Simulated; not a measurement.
# ZnPt: energies, forces and stress near the listed structure

A set of self-consistent runs on ZnPt under random distortions, further strains and shifts, swapped elements, distortions that keep the symmetry, to map its energy surface near the listed cell.

Computed with an electronic-structure code (DFT PBEsol, scalar-relativistic, plane waves, PAW, unless a step's input says otherwise).

1 further run of the same task is left out (set aside as unsound or not needed).

## 1. Starting point

It takes space group P4/mmm (No. 123, tetragonal). The conventional cell has a = 2.864 Å, b = 2.864 Å, c = 3.510 Å, α = 90.00°, β = 90.00°, γ = 90.00°. Zn (site symmetry 4/mmm) is surrounded by 8 Pt at 2.68 Å and 4 Zn at 2.86 Å. Pt (site symmetry 4/mmm) has 8 Zn at 2.68 Å and 4 Pt at 2.86 Å as nearest neighbours.

Coordinates:

```cif
data_structure
_symmetry_space_group_name_H-M 'P4/mmm'
_symmetry_Int_Tables_number 123
_cell_length_a 2.8640
_cell_length_b 2.8640
_cell_length_c 3.5100
_cell_angle_alpha 90.000
_cell_angle_beta 90.000
_cell_angle_gamma 90.000
_cell_volume 28.79
loop_
_atom_site_label
_atom_site_type_symbol
_atom_site_symmetry_multiplicity
_atom_site_Wyckoff_symbol
_atom_site_fract_x
_atom_site_fract_y
_atom_site_fract_z
_atom_site_occupancy
Zn1 Zn 1 d 0.50000 0.50000 0.50000 1
Pt1 Pt 1 a 0.00000 0.00000 0.00000 1
```

The structure comes from the Crystallography Open Database.

## 2. Random moves and strain, cell strained

What differs from the listed cell: strain xx, yy, zz, yz, xz, xy = +4.8, +5.2, +4.8, +0.5, +0.0, +0.1 %; atoms moved by 0.25 Å root mean square, at most 0.25 Å.

File input.yaml:

```yaml
crystal:
  lattice:
    - [3.0008992, 0.00234848, -5.728e-05]
    - [0.00234848, 3.01358672, 0.01432]
    - [-7.02e-05, 0.01755, 3.6768654]
  atoms:
    - { symbol: Zn, position: [0.4200349162, 0.4823882682, 0.5246837607] }
    - { symbol: Pt, position: [0.0799650838, 0.0176117318, -0.0246837607] }
basis:
  ecutwfc: 420
kpoints:
  mp_grid: { grid: [12, 12, 10] }
hamiltonian:
  xc: pbesol
scf:
  occupations: { method: gaussian, width: 0.1 }
output:
  forces: true
  stress: true
  eigenvalues: true
```

The run is started by

```sh
$ dft run input.yaml --threads 1 --pin off --max-ram 1331MiB --backend cpu --events-out ev --progress --plain --runs-dir out
```

Log, shortened:

```text
Warning: RAYON_NUM_THREADS=1 ignored (pool sized by the plan → 1); use --threads N
[...]
Pseudopotentials: kind: paw
Pseudopotential: Zn, paw, valence charge 12, recommended cutoff 420 eV (normal), Zn.paw
Pseudopotential: Pt, paw, valence charge 18, recommended cutoff 420 eV (normal), Pt.paw
Functional definition: PBEsol
[...]
Crystal: 2 atoms, lattice volume = 33.251 Å³
Basis set: ecut = 420 eV, 629 PW (Γ), exchange–correlation on 48×48×50 points (8 copies of the dense FFT grid, shifted against one another)
Bands: 19, of which v1, the nominal top of the filled ones, is band 15 counted from 1 (14 counted from 0)
Symmetry: 1 space group operations
Space group: P1 (ITA 1), of the structure as read, at distance tolerance 3.2e-5 Å
k-points: 724 of 1440 (time reversal used)
[...]
SCF iter   1: F=—  HF=-15665.134434 eV  |F-HF|=—  |Δ(HF+E_count)|=         —  Δρ=8.31e-3  dr2=2.32e-2  ethr=1.77e-3  ⟨swp⟩=5.1  Hψ=59206  notcnv=0
[...]
SCF iter   7: F=-15665.129830 eV  HF=-15665.129830 eV  |F-HF|=2.45e-8  |Δ(HF+E_count)|=   4.43e-8  Δρ=6.62e-6  dr2=2.95e-8  ethr=3.33e-10  ⟨swp⟩=5.1  Hψ=56980  notcnv=0
[...]
SCF converged after 7 iterations
Free energy (F): -15665.129830 eV
[...]
E sigma→0 (E₀):  -15665.128297 eV
Entropy (-TS):   -0.003066 eV (-1.533 meV/atom)
Fermi energy:    14.588749 eV
[...]
--- Forces (eV/Å), atoms counted from 1 ---
  atom   1  Zn     0.97286256     0.53280333    -1.17942281
  atom   2  Pt    -0.97287067    -0.53281136     1.17919860
[...]
--- Stress (GPa, compression-positive) ---
      -16.435550       2.665159      -6.276721
        2.665159     -13.234094      -3.387190
       -6.276721      -3.387190      -8.727814
  P = ⅓ Tr σ = -12.7992 GPa (-127.992 kbar)
--- Band table (eV; the first three rows and the last of 724) ---
  k-point 0: bands = ["-83.3331", "-37.5615", "-37.4898", "-37.4328", "5.4381", "7.3790", "7.5712", "7.8263", "8.0600", "8.1772", "10.5480", "11.0845", "13.0437", "13.1893", "13.6441", "17.3606", "21.7619", "22.4851", "23.8516"]
[...]
```

Wall time 40 s (1 thread of an Arm CPU, shared host); peak memory 0.71 GiB.

## 3. A change within the space group

Against the listed cell: strain xx, yy, zz, yz, xz, xy = +1.3, +1.3, +4.3, +0.0, +0.0, +0.0 %.

File input.yaml:

```yaml
crystal:
  lattice:
    - [2.90229168, 0.0, 0.0]
    - [0.0, 2.90229168, 0.0]
    - [0.0, 0.0, 3.6622287]
  atoms:
    - { symbol: Zn, position: [0.5, 0.5, 0.5] }
    - { symbol: Pt, position: [0.0, 0.0, 0.0] }
basis:
  ecutwfc: 420
kpoints:
  mp_grid: { grid: [14, 14, 12] }
hamiltonian:
  xc: pbesol
scf:
  occupations: { method: gaussian, width: 0.1 }
output:
  forces: true
  stress: true
  eigenvalues: true
```

The run is started by

```sh
$ dft run input.yaml --threads 1 --pin off --max-ram 1331MiB --backend cpu --events-out ev --progress --plain --runs-dir out
```

Log, shortened:

```text
Warning: RAYON_NUM_THREADS=1 ignored (pool sized by the plan → 1); use --threads N
[...]
[... 4 set-up lines as earlier in the session ...]
[...]
Crystal: 2 atoms, lattice volume = 30.848 Å³
Basis set: ecut = 420 eV, 593 PW (Γ), exchange–correlation on 40×40×50 points (8 copies of the dense FFT grid, shifted against one another)
Bands: 19, of which v1, the nominal top of the filled ones, is band 15 counted from 1 (14 counted from 0)
Symmetry: 16 space group operations
Space group: P4/mmm (ITA 123), of the structure as read, at distance tolerance 3.1e-5 Å
k-points: 252 of 2352
[...]
SCF iter   1: F=—  HF=-15665.711721 eV  |F-HF|=—  |Δ(HF+E_count)|=         —  Δρ=8.92e-3  dr2=2.60e-2  ethr=1.77e-3  ⟨swp⟩=5.0  Hψ=20468  notcnv=0
[...]
SCF iter   6: F=-15665.706289 eV  HF=-15665.706289 eV  |F-HF|=1.69e-8  |Δ(HF+E_count)|=   9.63e-8  Δρ=1.20e-5  dr2=2.70e-8  ethr=3.33e-10  ⟨swp⟩=5.4  Hψ=21339  notcnv=0
[...]
SCF converged after 6 iterations
Free energy (F): -15665.706289 eV
[...]
E sigma→0 (E₀):  -15665.704817 eV
Entropy (-TS):   -0.002945 eV (-1.472 meV/atom)
Fermi energy:    16.137620 eV
[...]
--- Forces (eV/Å), atoms counted from 1 ---
  atom   1  Zn    -0.00000000     0.00000000     0.00000000
  atom   2  Pt    -0.00000000    -0.00000000     0.00000000
[...]
--- Stress (GPa, compression-positive) ---
      -15.172837       0.000000       0.000000
        0.000000     -15.172837       0.000000
        0.000000       0.000000     -16.365302
  P = ⅓ Tr σ = -15.5703 GPa (-155.703 kbar)
--- Band table (eV; the first three rows and the last of 252) ---
  k-point 0: bands = ["-81.9022", "-36.0890", "-36.0159", "-36.0159", "6.4122", "8.8285", "8.8428", "9.4816", "9.4816", "9.6747", "11.8861", "12.4234", "14.7847", "14.7847", "15.3888", "18.2181", "23.8447", "24.6044", "24.6044"]
[...]
```

Wall time 6.4 s (1 thread of an Arm CPU, shared host); peak memory 0.4 GiB.

## 4. Substitution of an element, cell strained: Pt → Ni, first probe

What differs from the listed cell: Ni takes all sites of Pt, and lengths are scaled by 0.972 as a first guess of the size; strain xx, yy, zz, yz, xz, xy = -3.0, -3.0, -3.0, +0.0, +0.0, +0.0 %.

File input.yaml:

```yaml
crystal:
  lattice:
    - [2.7004965046, 0.0, 0.0]
    - [0.0, 2.7004965046, 0.0]
    - [0.0, 0.0, 3.3096168753]
  atoms:
    - { symbol: Zn, position: [0.5, 0.5, 0.5] }
    - { symbol: Ni, position: [0.0, 0.0, 0.0], spin: 2.0 }
basis:
  ecutwfc: 420
kpoints:
  mp_grid: { grid: [6, 6, 6] }
hamiltonian:
  xc: pbesol
scf:
  occupations: { method: gaussian, width: 0.1 }
  lower_state_search: "off"
output:
  forces: true
  stress: true
  eigenvalues: true
  populations: true
magnetization:
  spin_polarized: true
```

The run is started by

```sh
$ dft run input.yaml --threads 1 --pin off --max-ram 1331MiB --backend cpu --events-out ev --progress --plain --runs-dir out
```

Log, shortened:

```text
Warning: RAYON_NUM_THREADS=1 ignored (pool sized by the plan → 1); use --threads N
[...]
[... 2 set-up lines as earlier in the session ...]
Pseudopotential: Ni, paw, valence charge 18, recommended cutoff 420 eV (normal), Ni.paw
[... 1 set-up line as earlier in the session ...]
[...]
Crystal: 2 atoms, lattice volume = 24.136 Å³
Basis set: ecut = 420 eV, 471 PW (Γ), exchange–correlation on 40×40×48 points (8 copies of the dense FFT grid, shifted against one another)
Bands: 20, of which v1, the nominal top of the filled ones, is band 15 counted from 1 (14 counted from 0)
[... 1 set-up line as earlier in the session ...]
Space group: P4/mmm (ITA 123), of the structure as read, at distance tolerance 2.9e-5 Å
Magnetic group: BNS 123.339 (UNI 999), of the structure as read, at distance tolerance 2.9e-5 Å
k-points: 40 of 216
[...]
Starting moments: Σ|m| = 2 μB on 1 of 2 sites
[...]
WARN: the starting moments were not kept: the SCF closed with an absolute magnetisation of 3.4e-6 μB, where they sum to 2 μB in size (1 site). That is at most 0.1 of that sum. Measured as dr2_m measures the in/out step, that magnetisation stands 3.1e-12 eV from none, at or under the [...]
Spin contamination: 0.0000 ħ² per cell (⟨S²⟩ above its minimum at these occupations)
Per-site moments (μB) at R_I (Å): [(-2.5480555864848395e-7, 1.0423060946717118), (2.185432975807138e-8, 1.0423060946717118)]
Free energy (F): -9086.389152 eV
[...]
E sigma→0 (E₀):  -9086.387472 eV
Entropy (-TS):   -0.003362 eV (-1.681 meV/atom)
Fermi energy:    14.805519 eV
[...]
--- Forces (eV/Å), atoms counted from 1 ---
  atom   1  Zn     0.00000000    -0.00000000    -0.00000000
  atom   2  Ni    -0.00000000     0.00000000     0.00000000
[...]
--- Stress (GPa, compression-positive) ---
       -7.836616      -0.000000      -0.000000
       -0.000000      -7.836616      -0.000000
       -0.000000      -0.000000      -7.001567
  P = ⅓ Tr σ = -7.5583 GPa (-75.583 kbar)
--- Band table (eV; the first three rows and the last of 80) ---
  k-point 0 ↑: bands = ["-87.7112", "-48.2840", "-48.2356", "-48.2356", "4.7249", "7.2027", "7.3087", "8.0789", "8.0789", "8.2707", "12.5014", "12.6922", "13.9611", "13.9611", "14.2255", "17.7334", "23.6477", "24.6468", "24.6468", "29.4440"]
[...]
--- Löwdin populations: 2 sites ---
  site symbol       q [e]    m [muB]
     0     Zn     11.2009    -0.0000
     1     Ni     18.1433    -0.0000
  spilling = 0.021857 (of n_electrons = 30.000000)
```

Run time: 4.7 s. Hardware: 1 thread of an Arm CPU, shared host; peak memory 0.3 GiB.

Per atom:

```
atom  Löwdin electrons
 Zn1             11.20
 Ni2             18.14
```

The Löwdin counts miss 0.66 of the 30 electrons, which the atomic orbitals do not span, so they are no charges.

## 5. Substitution of an element, cell strained: Pt → Ni

File input.yaml:

```yaml
crystal:
  lattice:
    - [2.7004965046, 0.0, 0.0]
    - [0.0, 2.7004965046, 0.0]
    - [0.0, 0.0, 3.3096168753]
  atoms:
    - { symbol: Zn, position: [0.5, 0.5, 0.5] }
    - { symbol: Ni, position: [0.0, 0.0, 0.0] }
basis:
  ecutwfc: 420
kpoints:
  mp_grid: { grid: [16, 16, 12] }
hamiltonian:
  xc: pbesol
scf:
  occupations: { method: gaussian, width: 0.1 }
output:
  forces: true
  stress: true
  eigenvalues: true
  populations: true
```

The run is started by

```sh
$ dft run input.yaml --threads 1 --pin off --max-ram 1331MiB --backend cpu --events-out ev --progress --plain --runs-dir out
```

Log, shortened:

```text
Warning: RAYON_NUM_THREADS=1 ignored (pool sized by the plan → 1); use --threads N
[...]
[... 4 set-up lines as earlier in the session ...]
[...]
Crystal: 2 atoms, lattice volume = 24.136 Å³
Basis set: ecut = 420 eV, 471 PW (Γ), exchange–correlation on 40×40×48 points (8 copies of the dense FFT grid, shifted against one another)
Bands: 19, of which v1, the nominal top of the filled ones, is band 15 counted from 1 (14 counted from 0)
[... 2 set-up lines as earlier in the session ...]
k-points: 315 of 3072
[...]
SCF iter   1: F=—  HF=-9086.410052 eV  |F-HF|=—  |Δ(HF+E_count)|=         —  Δρ=2.50e-2  dr2=9.44e-2  ethr=1.77e-3  ⟨swp⟩=5.2  Hψ=26191  notcnv=0
[...]
SCF converged after 6 iterations
Free energy (F): -9086.397728 eV
[...]
E sigma→0 (E₀):  -9086.396130 eV
Entropy (-TS):   -0.003196 eV (-1.598 meV/atom)
Fermi energy:    14.792637 eV
[...]
--- Forces (eV/Å), atoms counted from 1 ---
  atom   1  Zn     0.00000000    -0.00000000    -0.00000000
  atom   2  Ni    -0.00000000     0.00000000     0.00000000
[...]
--- Stress (GPa, compression-positive) ---
       -7.620296      -0.000000      -0.000000
       -0.000000      -7.620296      -0.000000
       -0.000000      -0.000000      -8.081170
  P = ⅓ Tr σ = -7.7739 GPa (-77.739 kbar)
--- Band table (eV; the first three rows and the last of 315) ---
  k-point 0: bands = ["-87.7059", "-48.2893", "-48.2250", "-48.2250", "4.7239", "7.1967", "7.3036", "8.0725", "8.0725", "8.2635", "12.5128", "12.6907", "13.9616", "13.9616", "14.2369", "17.7323", "23.6479", "24.6458", "24.6458"]
[...]
--- Löwdin populations: 2 sites ---
  site symbol       q [e]
     0     Zn     11.1977
     1     Ni     18.1385
  spilling = 0.022128 (of n_electrons = 30.000000)
```

Wall time 8.9 s (1 thread of an Arm CPU, shared host); peak memory 0.4 GiB.

Site by site:

```
atom  Löwdin electrons
 Zn1             11.20
 Ni2             18.14
```

The Löwdin counts miss 0.66 of the 30 electrons, which the atomic orbitals do not span, so they are no charges.

## 6. A change within the space group

The change: strain xx, yy, zz, yz, xz, xy = -2.4, -2.4, -5.4, +0.0, +0.0, +0.0 %.

File input.yaml:

```yaml
crystal:
  lattice:
    - [2.79600864, 0.0, 0.0]
    - [0.0, 2.79600864, 0.0]
    - [0.0, 0.0, 3.3213726]
  atoms:
    - { symbol: Zn, position: [0.5, 0.5, 0.5] }
    - { symbol: Pt, position: [0.0, 0.0, 0.0] }
basis:
  ecutwfc: 420
kpoints:
  mp_grid: { grid: [14, 14, 12] }
hamiltonian:
  xc: pbesol
scf:
  occupations: { method: gaussian, width: 0.1 }
output:
  forces: true
  stress: true
  eigenvalues: true
```

The run is started by

```sh
$ dft run input.yaml --threads 1 --pin off --max-ram 1331MiB --backend cpu --events-out ev --progress --plain --runs-dir out
```

Log, shortened:

```text
Warning: RAYON_NUM_THREADS=1 ignored (pool sized by the plan → 1); use --threads N
[...]
[... 4 set-up lines as earlier in the session ...]
[...]
Crystal: 2 atoms, lattice volume = 25.965 Å³
Basis set: ecut = 420 eV, 519 PW (Γ), exchange–correlation on 40×40×48 points (8 copies of the dense FFT grid, shifted against one another)
Bands: 19, of which v1, the nominal top of the filled ones, is band 15 counted from 1 (14 counted from 0)
[... 1 set-up line as earlier in the session ...]
Space group: P4/mmm (ITA 123), of the structure as read, at distance tolerance 3.0e-5 Å
k-points: 252 of 2352
[...]
SCF iter   1: F=—  HF=-15665.771137 eV  |F-HF|=—  |Δ(HF+E_count)|=         —  Δρ=8.57e-3  dr2=1.82e-2  ethr=1.77e-3  ⟨swp⟩=4.9  Hψ=20537  notcnv=0
[...]
SCF iter   6: F=-15665.766479 eV  HF=-15665.766479 eV  |F-HF|=3.38e-9  |Δ(HF+E_count)|=   1.23e-7  Δρ=9.80e-6  dr2=1.17e-8  ethr=3.33e-10  ⟨swp⟩=5.2  Hψ=20449  notcnv=0
[...]
SCF converged after 6 iterations
Free energy (F): -15665.766479 eV
[...]
E sigma→0 (E₀):  -15665.765678 eV
Entropy (-TS):   -0.001603 eV (-0.801 meV/atom)
Fermi energy:    20.337765 eV
[...]
--- Forces (eV/Å), atoms counted from 1 ---
  atom   1  Zn     0.00000000     0.00000000     0.00000000
  atom   2  Pt     0.00000000     0.00000000     0.00000000
[...]
--- Stress (GPa, compression-positive) ---
       16.706455       0.000000       0.000000
        0.000000      16.706455       0.000000
        0.000000       0.000000      18.844144
  P = ⅓ Tr σ = 17.4190 GPa (174.190 kbar)
--- Band table (eV; the first three rows and the last of 252) ---
  k-point 0: bands = ["-78.2516", "-32.4529", "-32.3792", "-32.3792", "8.9012", "12.0054", "12.1051", "13.1061", "13.1061", "13.3961", "15.3024", "16.0334", "18.7039", "18.7039", "19.2295", "23.2134", "28.6302", "28.6302", "30.9209"]
[...]
```

Run time: 5.5 s. Hardware: 1 thread of an Arm CPU, shared host; peak memory 0.38 GiB.

## 7. Results

| step | case | energy (meV/atom) | pressure (GPa) | largest force (eV/Å) | gap on the mesh (eV) |
| --- | --- | --- | --- | --- | --- |
| 2 | random moves and strain, cell strained | +0.0 | -12.8 | 1.62 | 0.00 |
| 3 | a change within the space group | -288.3* | -15.6 | 0.00 | 0.00 |
| 5 | substitution of an element, cell strained: Pt → Ni | n/a | -7.8 | 0.00 | 0.00 |
| 6 | a change within the space group | -318.7* | 17.4 | 0.00 | 0.00 |

Energies are counted from step 2, with the smearing taken to zero; a star marks another k mesh, which can shift energies by itself, so starred rows don't rank against the others. Other atoms or functionals have another zero of energy (n/a). A gap of 0.00 means none on the mesh at this level.

Among the distorted cells of the listed formula and level the largest force, 1.62 eV/Å, comes in step 2, shared by 2 atoms. The distorted cells of the listed formula and level show no gap on the mesh. The runs treat Pt without spin-orbit coupling. Spin polarisation is off in the runs that give these values; a magnetic solution could lie lower.
